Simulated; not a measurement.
**HfBiO4: from a guess to a relaxed structure**

Aim: relax a trial structure of HfBiO4 and see where it ends.

Method: DFT PBE, scalar-relativistic, plane waves, PAW.

**1. The starting structure**

The structure is cubic, space group F-43m (No. 216). Conventional cell: a = 6.891 Å, b = 6.891 Å, c = 6.891 Å, α = 90.00°, β = 90.00°, γ = 90.00°. Hf (site symmetry -43m) has 12 O at 2.86 Å and 4 Bi at 2.98 Å in its first shell of neighbours. Bi (site symmetry -43m) has 12 O at 2.86 Å and 4 Hf at 2.98 Å in its first shell of neighbours. O (site symmetry 3m) is surrounded by 6 O at 2.43 to 2.45 Å and 3 Bi at 2.86 Å and 3 Hf at 2.86 Å.

Structure file:

```xyz
6
Lattice="0.0000 3.4455 3.4455 3.4455 0.0000 3.4455 3.4455 3.4455 0.0000" Properties=species:S:1:pos:R:3 pbc="T T T"
Hf    5.1682    5.1682    5.1682
Bi    0.0000    0.0000    0.0000
O     2.5806    4.3103    4.3103
O     2.5806    2.5806    2.5806
O     4.3103    2.5806    4.3103
O     4.3103    4.3103    2.5806
```

A structure generator made this guess: species swapped into a database cell of ZrCu4Ag (F-43m, No. 216), with Hf on the Zr sites, O on the Cu sites and Bi on the Ag sites. Lengths come from tabulated atomic sizes and are only a guess.

**2. The guess as it stands, on a coarse mesh**

input.yaml reads:

```yaml
crystal:
  lattice:
    - [0.0, 3.44545452, 3.44545452]
    - [3.44545452, 0.0, 3.44545452]
    - [3.44545452, 3.44545452, 0.0]
  atoms:
    - { symbol: Hf, position: [0.75, 0.75, 0.75] }
    - { symbol: Bi, position: [0.0, 0.0, 0.0] }
    - { symbol: O, position: [0.87650383, 0.37449872, 0.37449872] }
    - { symbol: O, position: [0.37449872, 0.37449872, 0.37449872] }
    - { symbol: O, position: [0.37449872, 0.87650383, 0.37449872] }
    - { symbol: O, position: [0.37449872, 0.37449872, 0.87650383] }
basis:
  ecutwfc: 420
kpoints:
  mp_grid: { grid: [4, 4, 4] }
hamiltonian:
  xc: pbe
scf:
  occupations: { method: gaussian, width: 0.1 }
  lower_state_search: "off"
output:
  forces: true
  stress: true
  eigenvalues: true
```

On the command line:

```
> dft run input.yaml --threads 1 --pin off --max-ram 2560MiB --backend cpu --events-out ev --progress --plain --runs-dir out
```

Log, cut to the lines that bear on the results:

```text
Warning: RAYON_NUM_THREADS=1 ignored (pool sized by the plan → 1); use --threads N
[...]
Pseudopotentials: kind: paw
Pseudopotential: Hf, paw, valence charge 26, recommended cutoff 420 eV (normal), Hf.paw
Pseudopotential: Bi, paw, valence charge 15, recommended cutoff 420 eV (normal), Bi.paw
Pseudopotential: O, paw, valence charge 6, recommended cutoff 420 eV (normal), O.paw
Functional definition: PBE
[...]
Crystal: 6 atoms, lattice volume = 81.803 Å³
Basis set: ecut = 420 eV, 1639 PW (Γ), exchange–correlation on 72×72×72 points (8 copies of the dense FFT grid, shifted against one another)
Bands: 39, of which v1, the nominal top of the filled ones, is band 33 counted from 1 (32 counted from 0)
Symmetry: 24 space group operations
[...]
SCF converged after 8 iterations
Free energy (F): -30374.652512 eV
[...]
E sigma→0 (E₀):  -30374.625424 eV
Entropy (-TS):   -0.054176 eV (-9.029 meV/atom)
Fermi energy:    12.045346 eV
[...]
--- Forces (eV/Å), atoms counted from 1 ---
  atom   1  Hf     0.00000000    -0.00000000     0.00000000
  atom   2  Bi    -0.00000000     0.00000000    -0.00000000
  atom   3  O      0.29589028    -0.29589028    -0.29589028
  atom   4  O      0.29589028     0.29589028     0.29589028
  atom   5  O     -0.29589028     0.29589028    -0.29589028
  atom   6  O     -0.29589028    -0.29589028     0.29589028
[...]
--- Stress (GPa, compression-positive) ---
      -11.476796      -0.000000       0.000000
        0.000000     -11.476796      -0.000000
       -0.000000      -0.000000     -11.476796
  P = ⅓ Tr σ = -11.4768 GPa (-114.768 kbar)
--- Band table (eV; the first three rows and the last of 8) ---
[...]
```

It took 6.4 s on 1 thread of Intel Xeon at 2.50GHz (Skylake/Cascade Lake), shared host; peak memory 0.36 GiB.

Read-out: pressure -11.5 GPa, largest force 0.51 eV/Å, gap on this mesh none (metal). A cheap, loose relaxation comes first.

[end of part 1 of 3]
